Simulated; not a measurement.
# Migration of C in ZrSi2, part 2 of 3

Aim: the barrier when interstitial C hops to an equivalent place in ZrSi2, in a supercell of 24 host sites. The ends are relaxed and joined by a climbing-image nudged elastic band.

DFT PBE, scalar-relativistic, plane waves, PAW. Earlier steps stand in the parts before.

## (4) A further run, with the input changed

File input.yaml:

```yaml
crystal:
  lattice:
    - [-7.4103613276, 0.0, 0.0]
    - [-1.8525903319, -7.394013126, 0.0]
    - [-3.7051806638, 0.0, 7.3581440199]
  atoms:
    - { symbol: Zr, position: [0.114247702, 0.789787521, 0.8764773588] }
    - { symbol: Zr, position: [0.8664272065, 0.7861195279, 0.3739972749] }
    - { symbol: Zr, position: [0.6167474399, 0.7897670175, 0.8715035703] }
    - { symbol: Zr, position: [0.3656520519, 0.7912043375, 0.3739738699] }
    - { symbol: Zr, position: [0.6234963435, 0.2143347727, 0.6440125052] }
    - { symbol: Zr, position: [0.3855494496, 0.2081898701, 0.125764252] }
    - { symbol: Zr, position: [0.1373034368, 0.2082607116, 0.6222726701] }
    - { symbol: Zr, position: [0.893490767, 0.2143073393, 0.1040164087] }
    - { symbol: Si, position: [0.2888126002, 0.0969800855, 0.8739863132] }
    - { symbol: Si, position: [0.034577414, 0.1064855492, 0.3740356716] }
    - { symbol: Si, position: [0.7887559313, 0.0969842933, 0.8739639255] }
    - { symbol: Si, position: [0.5380351995, 0.1066356861, 0.3740302344] }
    - { symbol: Si, position: [0.4608312742, 0.8840476016, 0.6273302793] }
    - { symbol: Si, position: [0.2236006559, 0.8835419679, 0.1206621749] }
    - { symbol: Si, position: [0.9703477927, 0.8834711567, 0.6273126943] }
    - { symbol: Si, position: [0.7142095623, 0.8840860025, 0.120597398] }
    - { symbol: Si, position: [0.4342305417, 0.5037528606, 0.8796480825] }
    - { symbol: Si, position: [0.1905059233, 0.5008090153, 0.3740111211] }
    - { symbol: Si, position: [0.9398681481, 0.5037183734, 0.8683949355] }
    - { symbol: Si, position: [0.6834613419, 0.5097114336, 0.3739842095] }
    - { symbol: Si, position: [0.3141526239, 0.4990994778, 0.6247508972] }
    - { symbol: Si, position: [0.0619259902, 0.4972698519, 0.1239667294] }
    - { symbol: Si, position: [0.8118837687, 0.4972933413, 0.6240126727] }
    - { symbol: Si, position: [0.564904057, 0.4990588844, 0.1232406782] }
    - { symbol: C, position: [0.7886794324, 0.0971825666, 0.3740437532] }
basis:
  ecutwfc: 420
  xc_grid: 2
kpoints:
  mp_grid: { grid: [4, 3, 4], shift: [0.0, 0.0, 0.0] }
hamiltonian:
  xc: pbe
scf:
  occupations: { method: fixed }
  max_iter: 100
output:
  forces: true
  eigenvalues: true
```

Command:

```
dft run input.yaml --threads 4 --pin off --max-ram 10240MiB --backend cpu --events-out ev --progress --plain --runs-dir out
```

What it wrote:

```text
Warning: RAYON_NUM_THREADS=4 ignored (pool sized by the plan → 4); use --threads N
Engine: dft, x86_64-unknown-linux-gnu
Pseudopotentials: kind: paw
Pseudopotential: Zr, paw, valence charge 12, recommended cutoff 420 eV (normal), Zr.paw
Pseudopotential: Si, paw, valence charge 4, recommended cutoff 420 eV (normal), Si.paw
Pseudopotential: C, paw, valence charge 4, recommended cutoff 420 eV (normal), C.paw
Functional definition: PBE
  parameter kappa = 0.804
  parameter beta = 0.06672455060314922
  exchange = pbe_x(kappa = kappa, mu = beta*pi^2/3)
  correlation = pbe_c(beta = beta)
Crystal: 25 atoms, lattice volume = 403.170 Å³
Basis set: ecut = 420 eV, 7887 PW (Γ), exchange–correlation on 100×108×120 points (8 copies of the dense FFT grid, shifted against one another)
Bands: 107, of which v1, the nominal top of the filled ones, is band 82 counted from 1 (81 counted from 0)
Symmetry: 1 space group operations
Space group: P1 (ITA 1), of the structure as read, at distance tolerance 7.4e-5 Å
k-points: 26 of 48 (time reversal used)
Non-local potential: Zr, projectors of the file, l = 0: 3, l = 1: 2, l = 2: 2, l = 3: 2
Non-local potential: Si, projectors of the file, l = 0: 2, l = 1: 2, l = 2: 2
Non-local potential: C, projectors of the file, l = 0: 2, l = 1: 2, l = 2: 1
PAW form: soft (Blöchl's): semilocal exchange-correlation on the pseudo side does not see the compensation charge
PAW one-centre angular grid: Zr, 590 points (default); XC on 64 Gauss nodes
PAW one-centre angular grid: Si, 110 points (default); XC on 64 Gauss nodes
PAW one-centre angular grid: C, 110 points (default); XC on 64 Gauss nodes
Initial density: superposition of atomic densities (neutral atoms: chi_scale 0, normalization atom), corrected by the library's trained network
Initial wavefunctions: pseudopotential atomic-orbital guess
Functional: x = pbe(κ = 0.804, μ = 0.2195149727645171), c = pbe(β = 0.06672455060314922)
SCF iter   1: F=—  HF=-43907.402575 eV  |F-HF|=—  |Δ(HF+E_count)|=         —  Δρ=4.70e-3  dr2=1.92e-1  ethr=1.77e-3  ⟨swp⟩=4.4  Hψ=10198  notcnv=0  defer=566
preconditioner: auto → Resta (q_TF=auto, 2.348 Å⁻¹)  ε∞=8.4  [insulator: Δε(μ)=0.010 eV  Ē_g=6.785 eV  n_scr=84 (ndim 8)  ℏωp=18.5 eV  f_vac=0.000  ε∞_Penn≈8.4]
SCF iter   2: F=—  HF=-43907.376947 eV  |F-HF|=—  |Δ(HF+E_count)|=   2.56e-2  Δρ=2.11e-3  dr2=1.55e-2  ethr=1.17e-4  ⟨swp⟩=2.0  Hψ=4576  notcnv=0  defer=598
SCF iter   3: F=—  HF=-43907.376759 eV  |F-HF|=—  |Δ(HF+E_count)|=   1.88e-4  Δρ=1.05e-3  dr2=4.58e-3  ethr=9.45e-6  ⟨swp⟩=2.8  Hψ=3871  notcnv=0  defer=598
SCF iter   4: F=—  HF=-43907.376923 eV  |F-HF|=—  |Δ(HF+E_count)|=   1.64e-4  Δρ=4.29e-4  dr2=2.04e-3  ethr=2.79e-6  ⟨swp⟩=2.0  Hψ=3638  notcnv=0  defer=598
SCF iter   5: F=—  HF=-43907.376680 eV  |F-HF|=—  |Δ(HF+E_count)|=   2.43e-4  Δρ=2.07e-4  dr2=3.07e-4  ethr=1.24e-6  ⟨swp⟩=2.0  Hψ=2714  notcnv=0  defer=547
SCF iter   6: F=—  HF=-43907.376718 eV  |F-HF|=—  |Δ(HF+E_count)|=   3.72e-5  Δρ=2.44e-4  dr2=5.19e-4  ethr=1.87e-7  ⟨swp⟩=2.6  Hψ=3230  notcnv=0  defer=506
SCF iter   7: F=—  HF=-43907.376682 eV  |F-HF|=—  |Δ(HF+E_count)|=   3.58e-5  Δρ=2.01e-4  dr2=3.54e-4  ethr=1.87e-7  ⟨swp⟩=1.0  Hψ=2286  notcnv=0  defer=496
SCF iter   8: F=—  HF=-43907.376680 eV  |F-HF|=—  |Δ(HF+E_count)|=   1.49e-6  Δρ=1.83e-4  dr2=2.68e-4  ethr=1.87e-7  ⟨swp⟩=1.0  Hψ=2286  notcnv=0  defer=496
SCF iter   9: F=—  HF=-43907.376679 eV  |F-HF|=—  |Δ(HF+E_count)|=   1.66e-6  Δρ=1.68e-4  dr2=2.44e-4  ethr=1.64e-7  ⟨swp⟩=1.0  Hψ=2286  notcnv=0  defer=496
SCF iter  10: F=—  HF=-43907.376674 eV  |F-HF|=—  |Δ(HF+E_count)|=   4.25e-6  Δρ=1.56e-4  dr2=2.07e-4  ethr=1.49e-7  ⟨swp⟩=1.0  Hψ=2286  notcnv=0  defer=496
[... 53 lines left out ...]
SCF iter  64: F=—  HF=-43907.376669 eV  |F-HF|=—  |Δ(HF+E_count)|=   7.60e-7  Δρ=1.49e-4  dr2=1.92e-4  ethr=8.50e-8  ⟨swp⟩=1.0  Hψ=2286  notcnv=0  defer=496
SCF iter  65: F=—  HF=-43907.376672 eV  |F-HF|=—  |Δ(HF+E_count)|=   2.81e-6  Δρ=1.49e-4  dr2=1.70e-4  ethr=8.50e-8  ⟨swp⟩=1.0  Hψ=2286  notcnv=0  defer=496
SCF iter  66: F=—  HF=-43907.376667 eV  |F-HF|=—  |Δ(HF+E_count)|=   5.45e-6  Δρ=1.52e-4  dr2=1.79e-4  ethr=8.50e-8  ⟨swp⟩=1.0  Hψ=2286  notcnv=0  defer=496
SCF iter  67: F=—  HF=-43907.376666 eV  |F-HF|=—  |Δ(HF+E_count)|=   4.58e-7  Δρ=1.56e-4  dr2=1.88e-4  ethr=8.50e-8  ⟨swp⟩=1.0  Hψ=2286  notcnv=0  defer=496
SCF iter  68: F=—  HF=-43907.376669 eV  |F-HF|=—  |Δ(HF+E_count)|=   2.41e-6  Δρ=1.61e-4  dr2=2.08e-4  ethr=8.50e-8  ⟨swp⟩=1.0  Hψ=2286  notcnv=0  defer=496
SCF iter  69: F=—  HF=-43907.376665 eV  |F-HF|=—  |Δ(HF+E_count)|=   3.80e-6  Δρ=1.51e-4  dr2=1.65e-4  ethr=8.50e-8  ⟨swp⟩=1.0  Hψ=2286  notcnv=0  defer=496
SCF iter  70: F=—  HF=-43907.376668 eV  |F-HF|=—  |Δ(HF+E_count)|=   2.98e-6  Δρ=1.54e-4  dr2=1.77e-4  ethr=8.50e-8  ⟨swp⟩=1.0  Hψ=2286  notcnv=0  defer=496
SCF iter  71: F=—  HF=-43907.376186 eV  |F-HF|=—  |Δ(HF+E_count)|=   4.82e-4  Δρ=1.38e-4  dr2=1.28e-4  ethr=8.50e-8  ⟨swp⟩=10.8  Hψ=11869  notcnv=0
Mixer restart at iter 71: flushing history
iteration 71: the SCF's residuals had fallen too slowly under its mixing. It goes on by minimising its free energy, and can end on another state than longer mixing would; under `scf.algorithm: density_mixing` no SCF does so, but by `scf.convergence.dm_fallback`
SCF iter  72: F=—  HF=-43907.376345 eV  |F-HF|=—  |Δ(HF+E_count)|=   1.59e-4  Δρ=3.49e-4  dr2=9.20e-4  ethr=7.81e-8  ⟨swp⟩=6.5  Hψ=14060  notcnv=0
```

It took 2.3 min on 4 threads of Oxide Virtual Turin-like (Zen 5), shared host.

Residual by cycle in both runs. The quantity is the density residual dr2, in eV.

| cycle | this run | step 2 |
| --- | --- | --- |
| 1 | 0.192 | 0.225 |
| 7 | 3.5e-4 | - |
| 14 | 2.3e-4 | - |
| 20 | 2.6e-4 | - |
| 27 | 3.1e-4 | - |
| 33 | 2.3e-4 | - |
| 40 | 2.0e-4 | - |
| 46 | 2.2e-4 | - |
| 53 | 2.6e-4 | - |
| 59 | 1.8e-4 | - |
| 66 | 1.8e-4 | - |
| 72 | 9.2e-4 | - |

## (5) Diagnosis

The time limit ended the SCF at cycle 72, unconverged. The density residual dr2 goes down and up again; it began at 0.192, its best value was 1.3e-4 and its last 9.2e-4 eV. Its numbers are not properties of the system.

The suspect setting: scf.occupations.method is fixed; scf.occupations.width is missing. A step filling can't move electrons between bands or spin channels.

What to do: set scf.occupations.method to gaussian and scf.occupations.width to 0.1.

## (6) Nudged elastic band, a jump of 2.34 Å

The first end is the relaxed cell above; the second is its image under a symmetry operation of the host.

File input.yaml:

```yaml
crystal:
  lattice:
    - [-7.4103613276, 0.0, 0.0]
    - [-1.8525903319, -7.394013126, 0.0]
    - [-3.7051806638, 0.0, 7.3581440199]
  atoms:
    - { symbol: Zr, position: [0.1128692287, 0.7900837291, 0.8774855647] }
    - { symbol: Zr, position: [0.8650487332, 0.7864157359, 0.3750054808] }
    - { symbol: Zr, position: [0.6153689666, 0.7900632255, 0.8725117763] }
    - { symbol: Zr, position: [0.3642735786, 0.7915005455, 0.3749820758] }
    - { symbol: Zr, position: [0.6221178702, 0.2146309807, 0.6450207111] }
    - { symbol: Zr, position: [0.3841709763, 0.2084860781, 0.1267724579] }
    - { symbol: Zr, position: [0.1359249635, 0.2085569197, 0.6232808761] }
    - { symbol: Zr, position: [0.8921122937, 0.2146035473, 0.1050246147] }
    - { symbol: Si, position: [0.2874341269, 0.0972762936, 0.8749945192] }
    - { symbol: Si, position: [0.0331989407, 0.1067817572, 0.3750438775] }
    - { symbol: Si, position: [0.787377458, 0.0972805014, 0.8749721315] }
    - { symbol: Si, position: [0.5366567262, 0.1069318942, 0.3750384403] }
    - { symbol: Si, position: [0.4594528009, 0.8843438096, 0.6283384853] }
    - { symbol: Si, position: [0.2222221826, 0.8838381759, 0.1216703809] }
    - { symbol: Si, position: [0.9689693194, 0.8837673647, 0.6283209002] }
    - { symbol: Si, position: [0.712831089, 0.8843822106, 0.1216056039] }
    - { symbol: Si, position: [0.4328520684, 0.5040490686, 0.8806562885] }
    - { symbol: Si, position: [0.18912745, 0.5011052233, 0.375019327] }
    - { symbol: Si, position: [0.9384896748, 0.5040145815, 0.8694031414] }
    - { symbol: Si, position: [0.6820828686, 0.5100076417, 0.3749924155] }
    - { symbol: Si, position: [0.3127741506, 0.4993956858, 0.6257591032] }
    - { symbol: Si, position: [0.0605475169, 0.49756606, 0.1249749354] }
    - { symbol: Si, position: [0.8105052954, 0.4975895493, 0.6250208786] }
    - { symbol: Si, position: [0.5635255837, 0.4993550924, 0.1242488842] }
    - { symbol: C, position: [0.7873009591, 0.0974787747, 0.3750519592] }
basis:
  ecutwfc: 420
  xc_grid: 2
kpoints:
  mp_grid: { grid: [4, 3, 4], shift: [0.0, 0.0, 0.0] }
hamiltonian:
  xc: pbe
scf:
  occupations: { method: gaussian, width: 0.1 }
output:
  forces: true
neb:
  images: 5
  f_tol: 0.05
  max_iterations: 70
  order_check: false
  final_atoms:
    - { symbol: Zr, position: [0.1157941604, 0.7914430803, 0.8732808761] }
    - { symbol: Zr, position: [0.8778630916, 0.7853964527, 0.3550246147] }
    - { symbol: Zr, position: [0.6078614187, 0.7853690193, 0.8950207111] }
    - { symbol: Zr, position: [0.3640565657, 0.7915139219, 0.3767724579] }
    - { symbol: Zr, position: [0.6349457859, 0.2135842641, 0.6250054808] }
    - { symbol: Zr, position: [0.3871192571, 0.2099367745, 0.1225117763] }
    - { symbol: Zr, position: [0.1357443455, 0.2084994545, 0.6249820758] }
    - { symbol: Zr, position: [0.8846452065, 0.2099162709, 0.1274855647] }
    - { symbol: Si, position: [0.2777097804, 0.1162326353, 0.8783209002] }
    - { symbol: Si, position: [0.040563307, 0.1156177894, 0.3716056039] }
    - { symbol: Si, position: [0.7872087138, 0.1156561904, 0.8783384853] }
    - { symbol: Si, position: [0.5311074365, 0.1161618241, 0.3716703809] }
    - { symbol: Si, position: [0.4667571818, 0.8932182428, 0.6250438775] }
    - { symbol: Si, position: [0.2126504105, 0.9027194986, 0.1249721315] }
    - { symbol: Si, position: [0.9633048335, 0.8930681058, 0.6250384403] }
    - { symbol: Si, position: [0.7125713539, 0.9027237064, 0.1249945192] }
    - { symbol: Si, position: [0.439473826, 0.5024104507, 0.8750208786] }
    - { symbol: Si, position: [0.1872255321, 0.5006449076, 0.3742488842] }
    - { symbol: Si, position: [0.9364667462, 0.5006043142, 0.8757591032] }
    - { symbol: Si, position: [0.6894775477, 0.50243394, 0.3749749354] }
    - { symbol: Si, position: [0.310853223, 0.4988947767, 0.625019327] }
    - { symbol: Si, position: [0.0671071838, 0.4959854185, 0.1194031414] }
    - { symbol: Si, position: [0.8179247159, 0.4899923583, 0.6249924155] }
    - { symbol: Si, position: [0.5614916432, 0.4959509314, 0.1306562885] }
    - { symbol: C, position: [0.7126470817, -0.0974787747, 0.6250519592] }
```

Command:

```
dft run input.yaml --threads 4 --pin off --max-ram 10240MiB --backend cpu --events-out ev --progress --plain --runs-dir out
```

What it wrote (excerpt; [...] marks lines left out):

```text
Warning: neb: disabling space-group detection — the band's intermediate images generally break the endpoint symmetry, so no spatial operation reduces the k-mesh or symmetrises the density, except that a semilocal band can use its path's symmetry ahead of convergence; time reversal is [...]
Warning: RAYON_NUM_THREADS=4 ignored (pool sized by the plan → 4); use --threads N
[...]
[... 3 set-up lines as earlier in the session ...]
[...]
NSCF: frozen V_eff on 26 k-points
NEB image 6
[...]
NSCF: frozen V_eff on 26 k-points
NEB end point (image 0): max|allowed force component| = 1.123e-2 eV/Å (the criterion of neb.relax_end_points is 1.000e-2)
NEB end point (image 6): max|allowed force component| = 1.122e-2 eV/Å (the criterion of neb.relax_end_points is 1.000e-2)
NEB image 1
[...]
NEB image 2
[...]
NEB image 3
[...]
NEB image 4
[...]
NEB image 5
[...]
SCF iter   7: F=-43906.661593 eV  HF=-43906.661593 eV  |F-HF|=2.21e-8  |Δ(HF+E_count)|=   8.04e-8  Δρ=2.51e-6  dr2=4.73e-8  ethr=6.10e-11  ⟨swp⟩=4.0  Hψ=8481  notcnv=0
[...]
NEB iter   1: max|band force component| = 6.019e0 eV/Å  barrier→ = 3.2860 eV  barrier← = 3.2860 eV  Δτ_max = 0.1979 Å  (49 SCF iters)
NEB image 1
[...]
```

## (7) The output, continued: climbing-image band for the jump of C by 2.34 Å

The log, continued (excerpt; [...] marks lines left out):

```text
[...]
SCF iter   1: F=—  HF=-43907.181384 eV  |F-HF|=—  |Δ(HF+E_count)|=         —  Δρ=1.00e-2  dr2=8.43e-1  ethr=4.92e-4  ⟨swp⟩=1.4  Hψ=13390  notcnv=0
[...]
NEB image 2
[...]
NEB image 3
[...]
NEB image 4
[...]
NEB image 5
[...]
NEB iter   2: max|band force component| = 1.387e0 eV/Å  barrier→ = 2.0661 eV  barrier← = 2.0661 eV  Δτ_max = 0.0909 Å  (40 SCF iters)
[...]
NEB iter   4: max|band force component| = 1.673e-1 eV/Å  barrier→ = 1.7738 eV  barrier← = 1.7738 eV  CI = image 3  Δτ_max = 0.0192 Å  (33 SCF iters)
[...]
NEB iter   5: max|band force component| = 5.662e-2 eV/Å  barrier→ = 1.7672 eV  barrier← = 1.7672 eV  CI = image 3  Δτ_max = 0.0056 Å  (30 SCF iters)
NEB image 1
[...]
SCF iter   1: F=—  HF=-43907.068704 eV  |F-HF|=—  |Δ(HF+E_count)|=         —  Δρ=3.13e-4  dr2=1.67e-3  ethr=1.01e-6  ⟨swp⟩=1.9  Hψ=10046  notcnv=0
[...]
```

## (8) More of the same log: climbing-image band for the jump of C by 2.34 Å

The log, continued (excerpt; [...] marks lines left out):

```text
SCF iter   2: F=—  HF=-43907.068505 eV  |F-HF|=—  |Δ(HF+E_count)|=   1.99e-4  Δρ=1.65e-4  dr2=5.41e-4  ethr=1.01e-6  ⟨swp⟩=1.0  Hψ=2782  notcnv=0
[...]
NEB image 2
[...]
NEB image 3
[...]
NEB image 4
[...]
NEB image 5
[...]
SCF iter   5: F=-43907.068885 eV  HF=-43907.068885 eV  |F-HF|=4.69e-8  |Δ(HF+E_count)|=   2.08e-7  Δρ=2.61e-6  dr2=7.22e-8  ethr=6.10e-11  ⟨swp⟩=3.0  Hψ=11068  notcnv=0
[...]
NEB image 1
NSCF: frozen V_eff on 26 k-points
[...]
    - { symbol: Si, position: [0.30252492639938877, 0.5078312883391876, 0.624241374703757] }
    - { symbol: Si, position: [0.06935077419822452, 0.4858329309400951, 0.10985203155936432] }
    - { symbol: Si, position: [0.8171654722989898, 0.49998717780959245, 0.62992940478333] }
    - { symbol: Si, position: [0.5631429873101673, 0.5012330727620202, 0.12572674745217394] }
    - { symbol: C, position: [0.7499879003992347, 1.1858989085092544e-6, 0.5000103293513366] }
```

Wall time 16 min (4 threads of Oxide Virtual Turin-like (Zen 5), shared host); peak memory 4.8 GiB.

[end of part 2 of 3]
